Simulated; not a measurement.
**ZnSe: symmetry broken, then relaxed**

Aim: for ZnSe, break the symmetry and see whether a relaxation comes back.

Program: an electronic-structure code. Level of theory: DFT r2SCAN, scalar-relativistic, plane waves, PAW. These are calculated values, not measurements.

### Step 1. The system as given

It takes space group F-43m (No. 216, cubic). The conventional cell has a = 5.666 Å, b = 5.666 Å, c = 5.666 Å, α = 90.00°, β = 90.00°, γ = 90.00°. Zn (site symmetry -43m) has 4 Se at 2.45 Å as nearest neighbours. Around Se (site symmetry -43m) lie 4 Zn at 2.45 Å.

Coordinates:

```
CELL_PARAMETERS angstrom
0.00000 2.83295 2.83295
2.83295 0.00000 2.83295
2.83295 2.83295 0.00000
ATOMIC_POSITIONS crystal
Zn 0.00000 0.00000 0.00000
Se 0.75000 0.75000 0.75000
```

It is the result of an earlier relaxation at this level (volume 22.74 Å³/atom; gap on the mesh: 1.87 eV).

### Step 2. The reference cell

Reference values: F = -8805.4986 eV; pressure -0.02 GPa; largest force 0.000 eV/Å; gap on the mesh 1.87 eV. It was computed beforehand with the settings of the runs below.

### Step 3. Breaking the symmetry

Cell sheared at random, sigma 0.06, atoms nudged by 0.01 Å. Displacements in the unstrained cell, with the mean shift removed:

```tsv
atom	ux (Å)	uy (Å)	uz (Å)
Zn1	0.009	0.005	-0.005
Se2	-0.009	-0.005	0.005
```

Strain (xx, yy, zz, yz, xz, xy; engineering shear): (-0.0770, 0.0008, 0.0763, 0.1248, 0.0433, 0.0944).

### Step 4. Single point of the disturbed structure

The input, input.yaml:

```yaml
crystal:
  lattice:
    - [0.1950399412, 3.0118247183, 3.2257137602]
    - [2.6760716993, 0.310520832, 3.1102328694]
    - [2.7485698387, 2.9688419669, 0.2380226926]
  atoms:
    - { symbol: Zn, position: [-0.0017131326, -0.0002268906, 0.0034394453] }
    - { symbol: Se, position: [0.7517131326, 0.7502268906, 0.7465605547] }
basis:
  ecutwfc: 500
kpoints:
  mp_grid: { grid: [8, 8, 8] }
hamiltonian:
  xc: r2scan
scf:
  occupations: { method: gaussian, width: 0.05 }
output:
  forces: true
  stress: true
  eigenvalues: true
```

Run with:

```console
$ dft run input.yaml --threads 2 --pin off --max-ram 5120MiB --backend cpu --events-out ev --progress --plain --runs-dir out
```

Output (excerpt; [...] marks lines left out):

```text
Warning: RAYON_NUM_THREADS=2 ignored (pool sized by the plan → 2); use --threads N
[...]
Pseudopotentials: kind: paw
Pseudopotential: Zn, paw, valence charge 12, recommended cutoff 500 eV (meta_gga), Zn.paw
Pseudopotential: Se, paw, valence charge 16, recommended cutoff 500 eV (meta_gga), Se.paw
Functional definition: r2SCAN
[...]
Crystal: 2 atoms, lattice volume = 44.917 Å³
Basis set: ecut = 500 eV, 1137 PW (Γ), exchange–correlation on 144×128×120 points (64 copies of the dense FFT grid, shifted against one another)
Bands: 18, of which v1, the nominal top of the filled ones, is band 14 counted from 1 (13 counted from 0)
Symmetry: 1 space group operations
Space group: P1 (ITA 1), of the structure as read, at distance tolerance 3.6e-5 Å
[...]
SCF converged after 7 iterations
Free energy (F): -8805.236468 eV
[...]
E sigma→0 (E₀):  -8805.236468 eV
Fermi energy:    7.736263 eV
[...]
--- Forces (eV/Å), atoms counted from 1 ---
  atom   1  Zn    -0.63507749     0.07453997    -0.32320590
  atom   2  Se     0.63507083    -0.07454598     0.32320483
[...]
--- Stress (GPa, compression-positive) ---
        4.502852      -5.418648      -1.265984
       -5.418648       3.633713      -6.515038
       -1.265984      -6.515038      -0.271087
  P = ⅓ Tr σ = 2.6218 GPa (26.218 kbar)
--- Band table (eV; the first three rows and the last of 260) ---
  k-point 0: bands = ["-40.9057", "-40.9029", "-40.8914", "-40.8754", "-40.8714", "-7.1742", "-0.2175", "-0.1042", "-0.0792", "0.2558", "0.2770", "6.1117", "6.5671", "7.1128", "8.3597", "12.2851", "13.3869", "14.1640"]
[...]
```

It took 28 s on 2 threads of AMD EPYC 7R43 (Zen 3), shared host; peak memory 0.74 GiB.

### Step 5. Relaxation of the disturbed structure

input.yaml: that of step 4 with these lines changed.

```diff
@@ -20 +20,6 @@
   eigenvalues: true
+relax:
+  adjacent_minimum: "off"
+  f_tol: 0.01
+  max_steps: 80
+  cell: { stress_tol: 0.1 }
```

Run with:

```console
$ dft run input.yaml --threads 2 --pin off --max-ram 5120MiB --backend cpu --events-out ev --progress --plain --runs-dir out
```

Output:

```text
Warning: RAYON_NUM_THREADS=2 ignored (pool sized by the plan → 2); use --threads N
Engine: dft, x86_64-unknown-linux-gnu
Pseudopotentials: kind: paw
Pseudopotential: Zn, paw, valence charge 12, recommended cutoff 500 eV (meta_gga), Zn.paw
Pseudopotential: Se, paw, valence charge 16, recommended cutoff 500 eV (meta_gga), Se.paw
Functional definition: r2SCAN
  parameter k0 = 0.174
  parameter k1 = 0.065
  parameter a1 = 4.9479
  exchange = r2scan_x(k0 = k0, k1 = k1, a1 = a1)
  correlation = r2scan_c
Crystal: 2 atoms, lattice volume = 44.917 Å³
Basis set: ecut = 500 eV, 1137 PW (Γ), exchange–correlation on 144×128×120 points (64 copies of the dense FFT grid, shifted against one another)
Bands: 18, of which v1, the nominal top of the filled ones, is band 14 counted from 1 (13 counted from 0)
Symmetry: 1 space group operations
Space group: P1 (ITA 1), of the structure as read, at distance tolerance 3.6e-5 Å
k-points: 260 of 512 (time reversal used)
Non-local potential: Zn, projectors of the file, l = 0: 2, l = 1: 2, l = 2: 3, l = 3: 1
Non-local potential: Se, projectors of the file, l = 0: 2, l = 1: 2, l = 2: 3, l = 3: 1
PAW form: soft (Blöchl's): semilocal exchange-correlation on the pseudo side does not see the compensation charge
PAW frozen core: Zn, regenerated for the run's functional (the file was generated under x = pbe(κ = 0.804, μ = 0.2195149727645171), c = pbe(β = 0.06672455060314922))
PAW frozen core: Se, regenerated for the run's functional (the file was generated under x = pbe(κ = 0.804, μ = 0.2195149727645171), c = pbe(β = 0.06672455060314922))
PAW one-centre angular grid: Zn, 590 points (default); XC on 261 of its mesh's 2673 points in the sphere
PAW one-centre angular grid: Se, 590 points (default); XC on 160 Gauss nodes
Initial density: superposition of atomic densities (neutral atoms: chi_scale 0, normalization atom), corrected by the library's trained network
Initial wavefunctions: pseudopotential atomic-orbital guess
Functional: x = r2scan, c = r2scan; τ floored in thin density (d = 2e-4 eV/Å³)
SCF iter   1: F=—  HF=-8805.239133 eV  |F-HF|=—  |Δ(HF+E_count)|=         —  Δρ=1.44e-2  dr2=4.40e-2  dr2_τ=6.30e-3  ethr=1.77e-3  ⟨swp⟩=5.8  Hψ=24638  notcnv=0
preconditioner: auto → none  [insulator: Δε(μ)=1.259 eV  Ē_g=12.793 eV  σ=0.050 eV  W_gap=1.00  n_scr=14 (ndim 8)  ℏωp=23.5 eV  f_vac=0.106  D(μ)=0.00/eV (n_scr^D=0)  ε∞_Penn≈4.4]
SCF iter   2: F=—  HF=-8805.239800 eV  |F-HF|=—  |Δ(HF+E_count)|=   6.67e-4  Δρ=3.22e-3  dr2=5.27e-3  dr2_τ=2.01e-4  ethr=1.57e-4  ⟨swp⟩=2.0  Hψ=9896  notcnv=0
SCF iter   3: F=—  HF=-8805.236319 eV  |F-HF|=—  |Δ(HF+E_count)|=   3.48e-3  Δρ=2.76e-3  dr2=1.44e-3  dr2_τ=1.32e-5  ethr=1.88e-5  ⟨swp⟩=2.0  Hψ=7800  notcnv=0
SCF iter   4: F=—  HF=-8805.236476 eV  |F-HF|=—  |Δ(HF+E_count)|=   1.57e-4  Δρ=6.05e-4  dr2=1.02e-4  dr2_τ=4.40e-6  ethr=5.14e-6  ⟨swp⟩=2.0  Hψ=8831  notcnv=0
SCF iter   5: F=—  HF=-8805.236467 eV  |F-HF|=—  |Δ(HF+E_count)|=   9.01e-6  Δρ=4.31e-5  dr2=5.02e-7  dr2_τ=2.22e-8  ethr=3.63e-7  ⟨swp⟩=2.0  Hψ=8320  notcnv=0
SCF iter   6: F=—  HF=-8805.236468 eV  |F-HF|=—  |Δ(HF+E_count)|=   9.41e-7  Δρ=2.56e-5  dr2=2.23e-7  dr2_τ=4.69e-9  ethr=3.57e-10  ⟨swp⟩=6.3  Hψ=24025  notcnv=0
SCF iter   7: F=-8805.236468 eV  HF=-8805.236468 eV  |F-HF|=3.60e-9  |Δ(HF+E_count)|=   1.02e-8  Δρ=4.70e-6  dr2=4.96e-9  dr2_τ=9.55e-11  ethr=3.57e-10  ⟨swp⟩=5.0  Hψ=19703  notcnv=0
SCF 1 converged in 7 iterations: F = -8805.236468 eV  dr2 = 4.96e-9
relax step   1: F+E_penalty+E_count = -8805.23646777 eV  Δ(F+E_penalty+E_count) = +0.000e0 eV  max|allowed force component| = 6.351e-1 eV/Å  Δτ_max = 0.0000 Å  P = +2.622 GPa  Ω = 44.917 Å³  (7 SCF iters, dr2 threshold 1.00e-7 eV, accepted)
Crystal: 2 atoms, lattice volume = 45.349 Å³
Basis set: ecut = 500 eV, 1155 PW (Γ), exchange–correlation on 144×128×120 points (64 copies of the dense FFT grid, shifted against one another)
Initial density: handed on by an earlier stage of this run
Initial wavefunctions: those handed on with the density
iter 1 solved again at ethr=2.21e-5 eV; its pass at ethr=3.10e-3 eV (dr2=6.20e-3 eV) is discarded
SCF iter   1: F=—  HF=-8805.389011 eV  |F-HF|=—  |Δ(HF+E_count)|=         —  Δρ=3.75e-3  dr2=6.18e-3  dr2_τ=1.02e-2  ethr=2.21e-5  ⟨swp⟩=2.2  Hψ=38472  notcnv=0
preconditioner: auto → none  [insulator: Δε(μ)=1.586 eV  Ē_g=12.557 eV  σ=0.050 eV  W_gap=1.00  n_scr=14 (ndim 8)  ℏωp=23.4 eV  f_vac=0.113  D(μ)=0.00/eV (n_scr^D=0)  ε∞_Penn≈4.5]
SCF iter   2: F=—  HF=-8805.413438 eV  |F-HF|=—  |Δ(HF+E_count)|=   2.44e-2  Δρ=1.69e-3  dr2=7.45e-4  dr2_τ=2.65e-5  ethr=2.21e-5  ⟨swp⟩=3.0  Hψ=8441  notcnv=0
SCF iter   3: F=—  HF=-8805.413741 eV  |F-HF|=—  |Δ(HF+E_count)|=   3.03e-4  Δρ=5.12e-4  dr2=5.06e-5  dr2_τ=1.41e-6  ethr=2.66e-6  ⟨swp⟩=2.0  Hψ=7195  notcnv=0
SCF iter   4: F=—  HF=-8805.413795 eV  |F-HF|=—  |Δ(HF+E_count)|=   5.39e-5  Δρ=1.47e-4  dr2=5.62e-6  dr2_τ=1.08e-7  ethr=1.81e-7  ⟨swp⟩=2.6  Hψ=10140  notcnv=0
SCF iter   5: F=—  HF=-8805.413796 eV  |F-HF|=—  |Δ(HF+E_count)|=   2.92e-7  Δρ=8.99e-5  dr2=2.18e-6  dr2_τ=2.84e-8  ethr=2.01e-8  ⟨swp⟩=3.0  Hψ=8081  notcnv=0
SCF iter   6: F=—  HF=-8805.413795 eV  |F-HF|=—  |Δ(HF+E_count)|=   6.26e-7  Δρ=3.07e-5  dr2=2.35e-7  dr2_τ=1.80e-9  ethr=7.79e-9  ⟨swp⟩=2.2  Hψ=7100  notcnv=0
SCF iter   7: F=-8805.413795 eV  HF=-8805.413795 eV  |F-HF|=6.21e-9  |Δ(HF+E_count)|=   2.45e-8  Δρ=6.20e-6  dr2=8.37e-9  dr2_τ=1.04e-10  ethr=7.14e-10  ⟨swp⟩=8.0  Hψ=28723  notcnv=0
SCF 2 converged in 7 iterations: F = -8805.413795 eV  dr2 = 8.37e-9
relax step   2: F+E_penalty+E_count = -8805.41379496 eV  Δ(F+E_penalty+E_count) = -1.773e-1 eV  max|allowed force component| = 4.012e-1 eV/Å  Δτ_max = 0.0072 Å  P = +0.610 GPa  Ω = 45.349 Å³  energy of the carried Pulay correction = -6.628e-5 eV  (7 SCF iters, dr2 threshold 2.00e-7 eV, accepted)
Crystal: 2 atoms, lattice volume = 44.602 Å³
Basis set: ecut = 500 eV, 1147 PW (Γ), exchange–correlation on 144×128×120 points (64 copies of the dense FFT grid, shifted against one another)
iter 1 solved again at ethr=3.24e-5 eV; its pass at ethr=3.10e-3 eV (dr2=9.07e-3 eV) is discarded
SCF iter   1: F=—  HF=-8805.464618 eV  |F-HF|=—  |Δ(HF+E_count)|=         —  Δρ=4.72e-3  dr2=9.03e-3  dr2_τ=1.23e-2  ethr=3.24e-5  ⟨swp⟩=3.1  Hψ=41958  notcnv=0
preconditioner: auto → none  [insulator: Δε(μ)=1.759 eV  Ē_g=12.668 eV  σ=0.050 eV  W_gap=1.00  n_scr=14 (ndim 8)  ℏωp=23.6 eV  f_vac=0.107  D(μ)=0.00/eV (n_scr^D=0)  ε∞_Penn≈4.5]
SCF iter   2: F=—  HF=-8805.482589 eV  |F-HF|=—  |Δ(HF+E_count)|=   1.80e-2  Δρ=1.73e-3  dr2=7.90e-4  dr2_τ=6.61e-5  ethr=3.23e-5  ⟨swp⟩=3.0  Hψ=9113  notcnv=0
SCF iter   3: F=—  HF=-8805.482887 eV  |F-HF|=—  |Δ(HF+E_count)|=   2.99e-4  Δρ=6.27e-4  dr2=1.06e-4  dr2_τ=4.67e-6  ethr=2.82e-6  ⟨swp⟩=3.2  Hψ=10554  notcnv=0
SCF iter   4: F=—  HF=-8805.482967 eV  |F-HF|=—  |Δ(HF+E_count)|=   8.00e-5  Δρ=2.45e-4  dr2=1.41e-5  dr2_τ=4.55e-7  ethr=3.80e-7  ⟨swp⟩=3.3  Hψ=11414  notcnv=0
SCF iter   5: F=—  HF=-8805.482977 eV  |F-HF|=—  |Δ(HF+E_count)|=   9.97e-6  Δρ=1.14e-4  dr2=2.89e-6  dr2_τ=5.77e-8  ethr=5.03e-8  ⟨swp⟩=3.4  Hψ=10352  notcnv=0
SCF iter   6: F=-8805.482976 eV  HF=-8805.482976 eV  |F-HF|=4.25e-8  |Δ(HF+E_count)|=   1.33e-6  Δρ=2.73e-5  dr2=1.21e-7  dr2_τ=5.99e-9  ethr=7.14e-10  ⟨swp⟩=8.4  Hψ=37294  notcnv=0
SCF 3 converged in 6 iterations: F = -8805.482976 eV  dr2 = 1.21e-7
relax step   3: F+E_penalty+E_count = -8805.48297614 eV  Δ(F+E_penalty+E_count) = -6.918e-2 eV  max|allowed force component| = 7.290e-2 eV/Å  Δτ_max = 0.0176 Å  P = +1.229 GPa  Ω = 44.602 Å³  energy of the carried Pulay correction = +4.865e-5 eV  (6 SCF iters, dr2 threshold 2.00e-7 eV, accepted)
Crystal: 2 atoms, lattice volume = 45.383 Å³
Basis set: ecut = 500 eV, 1159 PW (Γ), exchange–correlation on 144×128×120 points (64 copies of the dense FFT grid, shifted against one another)
iter 1 solved again at ethr=5.87e-6 eV; its pass at ethr=3.10e-3 eV (dr2=1.64e-3 eV) is discarded
SCF iter   1: F=—  HF=-8805.486352 eV  |F-HF|=—  |Δ(HF+E_count)|=         —  Δρ=2.35e-3  dr2=1.63e-3  dr2_τ=4.10e-3  ethr=5.87e-6  ⟨swp⟩=3.2  Hψ=43953  notcnv=0
preconditioner: auto → none  [insulator: Δε(μ)=1.847 eV  Ē_g=12.552 eV  σ=0.050 eV  W_gap=1.00  n_scr=14 (ndim 8)  ℏωp=23.4 eV  f_vac=0.120  D(μ)=0.00/eV (n_scr^D=0)  ε∞_Penn≈4.5]
SCF iter   2: F=—  HF=-8805.497358 eV  |F-HF|=—  |Δ(HF+E_count)|=   1.10e-2  Δρ=1.29e-3  dr2=5.27e-4  dr2_τ=1.16e-5  ethr=5.81e-6  ⟨swp⟩=3.2  Hψ=9418  notcnv=0
SCF iter   3: F=—  HF=-8805.497557 eV  |F-HF|=—  |Δ(HF+E_count)|=   1.98e-4  Δρ=5.12e-4  dr2=7.80e-5  dr2_τ=2.37e-6  ethr=1.88e-6  ⟨swp⟩=3.0  Hψ=10108  notcnv=0
SCF iter   4: F=—  HF=-8805.497619 eV  |F-HF|=—  |Δ(HF+E_count)|=   6.29e-5  Δρ=1.97e-4  dr2=9.94e-6  dr2_τ=2.07e-7  ethr=2.79e-7  ⟨swp⟩=3.9  Hψ=11208  notcnv=0
SCF iter   5: F=—  HF=-8805.497616 eV  |F-HF|=—  |Δ(HF+E_count)|=   3.86e-6  Δρ=6.72e-5  dr2=1.33e-6  dr2_τ=2.41e-8  ethr=3.55e-8  ⟨swp⟩=3.9  Hψ=11468  notcnv=0
SCF iter   6: F=-8805.497615 eV  HF=-8805.497615 eV  |F-HF|=9.27e-9  |Δ(HF+E_count)|=   3.39e-7  Δρ=1.75e-5  dr2=9.80e-8  dr2_τ=3.01e-9  ethr=7.14e-10  ⟨swp⟩=7.6  Hψ=35287  notcnv=0
SCF 4 converged in 6 iterations: F = -8805.497615 eV  dr2 = 9.80e-8
relax step   4: F+E_penalty+E_count = -8805.49761525 eV  Δ(F+E_penalty+E_count) = -1.464e-2 eV  max|allowed force component| = 1.335e-3 eV/Å  Δτ_max = 0.0089 Å  P = +0.102 GPa  Ω = 45.383 Å³  energy of the carried Pulay correction = -7.150e-5 eV  (6 SCF iters, dr2 threshold 2.00e-7 eV, accepted)
Crystal: 2 atoms, lattice volume = 45.452 Å³
Basis set: ecut = 500 eV, 1139 PW (Γ), exchange–correlation on 144×128×120 points (64 copies of the dense FFT grid, shifted against one another)
iter 1 solved again at ethr=2.36e-7 eV; its pass at ethr=3.10e-3 eV (dr2=6.61e-5 eV) is discarded
SCF iter   1: F=—  HF=-8805.497648 eV  |F-HF|=—  |Δ(HF+E_count)|=         —  Δρ=3.21e-4  dr2=2.73e-5  dr2_τ=8.03e-5  ethr=2.36e-7  ⟨swp⟩=4.2  Hψ=39607  notcnv=0
preconditioner: auto → none  [insulator: Δε(μ)=1.864 eV  Ē_g=12.561 eV  σ=0.050 eV  W_gap=1.00  n_scr=14 (ndim 8)  ℏωp=23.4 eV  f_vac=0.118  D(μ)=0.00/eV (n_scr^D=0)  ε∞_Penn≈4.5]
SCF iter   2: F=—  HF=-8805.497894 eV  |F-HF|=—  |Δ(HF+E_count)|=   2.47e-4  Δρ=1.94e-4  dr2=1.16e-5  dr2_τ=1.79e-7  ethr=9.76e-8  ⟨swp⟩=3.0  Hψ=7597  notcnv=0
SCF iter   3: F=—  HF=-8805.497903 eV  |F-HF|=—  |Δ(HF+E_count)|=   9.10e-6  Δρ=6.86e-5  dr2=2.34e-6  dr2_τ=8.51e-8  ethr=4.16e-8  ⟨swp⟩=3.2  Hψ=10156  notcnv=0
SCF iter   4: F=—  HF=-8805.497903 eV  |F-HF|=—  |Δ(HF+E_count)|=   3.19e-7  Δρ=3.72e-5  dr2=3.91e-7  dr2_τ=4.41e-9  ethr=8.36e-9  ⟨swp⟩=3.2  Hψ=10176  notcnv=0
SCF iter   5: F=-8805.497903 eV  HF=-8805.497903 eV  |F-HF|=1.29e-8  |Δ(HF+E_count)|=   1.38e-7  Δρ=9.40e-6  dr2=4.21e-8  dr2_τ=6.08e-10  ethr=7.14e-10  ⟨swp⟩=9.2  Hψ=31036  notcnv=0
SCF 5 converged in 5 iterations: F = -8805.497903 eV  dr2 = 4.21e-8
relax step   5: F+E_penalty+E_count = -8805.49790290 eV  Δ(F+E_penalty+E_count) = -2.877e-4 eV  max|allowed force component| = 2.208e-4 eV/Å  Δτ_max = 0.0006 Å  P = +0.004 GPa  Ω = 45.452 Å³  energy of the carried Pulay correction = -8.199e-5 eV  (5 SCF iters, dr2 threshold 2.00e-7 eV, accepted)
Basis set: ecut = 500 eV, 1139 PW (Γ), exchange–correlation on 120×120×120 points (64 copies of the dense FFT grid, shifted against one another)
Initial wavefunctions: pseudopotential atomic-orbital guess (no wavefunctions were taken with the density)
iter 1 solved again at ethr=8.57e-8 eV; its pass at ethr=3.10e-3 eV (dr2=2.40e-5 eV) is discarded
SCF iter   1: F=—  HF=-8805.497251 eV  |F-HF|=—  |Δ(HF+E_count)|=         —  Δρ=5.83e-4  dr2=4.37e-6  dr2_τ=4.05e-6  ethr=8.57e-8  ⟨swp⟩=3.0  Hψ=35792  notcnv=0
preconditioner: auto → none  [insulator: Δε(μ)=1.866 eV  Ē_g=12.563 eV  σ=0.050 eV  W_gap=1.00  n_scr=14 (ndim 8)  ℏωp=23.4 eV  f_vac=0.118  D(μ)=0.00/eV (n_scr^D=0)  ε∞_Penn≈4.5]
SCF iter   2: F=—  HF=-8805.498424 eV  |F-HF|=—  |Δ(HF+E_count)|=   1.17e-3  Δρ=2.98e-4  dr2=2.01e-6  dr2_τ=1.17e-5  ethr=1.56e-8  ⟨swp⟩=2.0  Hψ=7020  notcnv=0
SCF iter   3: F=—  HF=-8805.498601 eV  |F-HF|=—  |Δ(HF+E_count)|=   1.77e-4  Δρ=7.85e-5  dr2=7.42e-7  dr2_τ=5.73e-7  ethr=7.19e-9  ⟨swp⟩=2.0  Hψ=7020  notcnv=0
SCF iter   4: F=—  HF=-8805.498609 eV  |F-HF|=—  |Δ(HF+E_count)|=   8.34e-6  Δρ=1.50e-5  dr2=9.10e-9  dr2_τ=2.62e-8  ethr=2.65e-9  ⟨swp⟩=2.0  Hψ=6768  notcnv=0
SCF iter   5: F=—  HF=-8805.498610 eV  |F-HF|=—  |Δ(HF+E_count)|=   4.68e-7  Δρ=1.75e-6  dr2=5.58e-10  dr2_τ=1.87e-10  ethr=3.25e-11  ⟨swp⟩=2.0  Hψ=7020  notcnv=0
SCF iter   6: F=-8805.498610 eV  HF=-8805.498610 eV  |F-HF|=4.73e-11  |Δ(HF+E_count)|=   3.38e-9  Δρ=2.92e-7  dr2=2.72e-11  dr2_τ=6.49e-12  ethr=1.00e-12  ⟨swp⟩=4.2  Hψ=16730  notcnv=0
SCF 6 converged in 6 iterations: F = -8805.498610 eV  dr2 = 2.72e-11
relax step   6: F+E_penalty+E_count = -8805.49860958 eV  Δ(F+E_penalty+E_count) = -7.067e-4 eV  max|allowed force component| = 1.157e-4 eV/Å  Δτ_max = 0.0000 Å  P = +0.012 GPa  Ω = 45.452 Å³  stress off target by 4.65e-2 GPa  SCF on the basis re-selected at this cell (its energy is not comparable with the rows above)  (6 SCF iters)
basis re-selected at this cell: Δ(F+E_penalty+E_count) = -7.067e-4 eV, ΔP = +0.008 GPa vs the last step (what re-selecting the basis moved, of the pressure what is left beyond the Pulay correction that the steps carried, after the strain that the cell walked since its last selection, with what the two solves' SCF thresholds leave and, on support functions, any second-order correction that the steps lacked; it is no measure of the basis error at this ecutwfc). The dense FFT grid was sized anew with the basis: this SCF ran on 30×30×30 points, the steps before it on 36×32×30, so part of this shift can come from that change (see relax.cell in the input reference). This SCF's stress stands 4.65e-2 GPa from its target on what of the cell is left free (relax.cell.stress_tol is 1.00e-1 GPa) and its largest allowed force component is 1.16e-4 eV/Å (relax.f_tol is 1.00e-2 eV/Å): within both
SCF converged after 6 iterations
Free energy (F): -8805.498610 eV
Harris-Foulkes:  -8805.498610 eV  (|F-HF|=4.73e-11)
Internal energy: -8805.498610 eV  (E = F + TS)
E sigma→0 (E₀):  -8805.498610 eV
Fermi energy:    7.420553 eV
--- Per-component energies (eV) ---
  E_band       = -399.325517
  E_kinetic    = 249.562174
  E_local      = -4395.865934  (includes V_loc(G=0)·N_el)
  E_nonlocal   = 22.939030
  E_hartree    = 2039.674551
  E_xc         = -222.231710
  E_vxc        = -159.285964  (∫ρ·V_xc dr)
  E_paw        = -3775.471189  (= ΣΔE_a)
  E_vpaw       = -204.100595  (= ΣTr[D̂ρ^β])
  E_aug_tail   = -0.000239  (compensation charges beyond the density's cutoff)
  E_vtau       = 8.077086  (kinetic-family band-sum trace: ∫τ·v_τ [+ j·A + Jᵃ·Aᵃ] dr)
  E_ewald      = -2722.157904
  E_core_change = -1.947389  (= ΣΔE_core)
  E_smearing   = -0.000000  (= −TS)
  E_closure    = -0.000000  (closes the sum)
  Σ components = -8805.498610   (vs F -8805.498610, Δ=0.00e0)
--- Forces (eV/Å), atoms counted from 1 ---
  atom   1  Zn    -0.00010876    -0.00007219    -0.00011484
  atom   2  Se     0.00011011     0.00007115     0.00011664
  max |Σ_I F_I| component: 1.80e-6 eV/Å
--- Stress (GPa, compression-positive) ---
        0.044644      -0.008686      -0.003389
       -0.008686       0.003373      -0.007865
       -0.003389      -0.007865      -0.012894
  P = ⅓ Tr σ = 0.0117 GPa (0.117 kbar)
--- Band table (eV; the first three rows and the last of 260) ---
  k-point 0: bands = ["-41.0920", "-41.0918", "-41.0918", "-41.0860", "-41.0857", "-7.2358", "-0.2123", "-0.2121", "-0.2116", "0.1905", "0.1907", "6.4817", "6.4836", "6.4878", "8.3532", "12.8027", "12.8051", "12.8062"]
  k-point 1: bands = ["-41.0920", "-41.0918", "-41.0917", "-41.0860", "-41.0857", "-7.1312", "-0.2029", "-0.1956", "-0.1951", "0.1892", "0.1894", "5.2317", "6.3280", "6.3334", "9.2742", "12.7349", "13.0644", "13.0673"]
  k-point 2: bands = ["-41.0919", "-41.0917", "-41.0917", "-41.0860", "-41.0857", "-6.8595", "-0.1585", "-0.1579", "-0.1408", "0.1909", "0.1909", "3.4473", "5.9964", "6.0035", "9.7592", "13.4413", "13.4480", "13.5747"]
  k-point 259: bands = ["-41.0919", "-41.0917", "-41.0916", "-41.0860", "-41.0857", "-6.4163", "-0.1177", "-0.1168", "0.2087", "0.2091", "0.3509", "1.1731", "5.5952", "5.6034", "9.5406", "13.3513", "13.3626", "15.5526"]
--- Relaxed structure (5 steps of the walk, 5 accepted, 1 SCFs on fresh bases) ---
  F+E_penalty+E_count = -8805.49860958 eV   max|allowed force component| = 1.157e-4 eV/Å   (the final SCF, on the basis selected at the relaxed cell)
  cell:  # Å, volume = 45.4523 Å³
    - [0.0002923117675062564, 2.833404731098218, 2.8346857358589483]
    - [2.8301055363937304, 0.0005768100605567372, 2.834543299048485]
    - [2.8302506018022227, 2.8335226244897767, 0.0004242330762696256]
  atoms:
    - { symbol: Zn, position: [-6.790102098120153e-6, -2.3552640517586094e-5, -3.785539897355447e-6] }
    - { symbol: Se, position: [0.7500067901020976, 0.750023552640518, 0.7500037855398977] }
```

It took 3.1 min on 2 threads of AMD EPYC 7R43 (Zen 3), shared host; peak memory 0.78 GiB.

The steps of the relaxation:

| step | energy from step 1 (eV/cell) | largest force component (eV/Å) | pressure (GPa) | volume (Å³) |
| --- | --- | --- | --- | --- |
| 1 | 0.0000 | 0.6351 | 2.62 | 44.92 |
| 2 | -0.1773 | 0.4012 | 0.61 | 45.35 |
| 3 | -0.2465 | 0.0729 | 1.23 | 44.60 |
| 4 | -0.2611 | 0.0013 | 0.10 | 45.38 |
| 5 | -0.2614 | 0.0002 | 0.00 | 45.45 |
| 6 | -0.2621 | 0.0001 | 0.01 | 45.45 |

Step 1 is the start. Step 6 repeats the geometry before it on a plane-wave basis chosen anew for that cell, so its energy need not be comparable with the rows above.

|  | before | after | change |
| --- | --- | --- | --- |
| a (Å) | 4.418 | 4.008 | -9.3 % |
| b (Å) | 4.115 | 4.006 | -2.7 % |
| c (Å) | 4.053 | 4.005 | -1.2 % |
| α (°) | 57.27 | 60.03 | +4.8 % |
| β (°) | 55.09 | 59.98 | +8.9 % |
| γ (°) | 50.79 | 59.96 | +18.0 % |
| volume (Å³/atom) | 22.46 | 22.73 | +1.2 % |
| shortest distance (Å) | 2.318 | 2.453 | +5.8 % |
| space group (0.01 Å) | P1 | I-4m2 | changed |

### Step 6. Breaking the symmetry

All atoms moved at random, sigma 0.25 Å a component. Displacements in the unstrained cell, with the mean shift removed:

```tsv
atom	ux (Å)	uy (Å)	uz (Å)
Zn1	0.020	0.104	0.159
Se2	-0.020	-0.104	-0.159
```

[end of part 1 of 2]
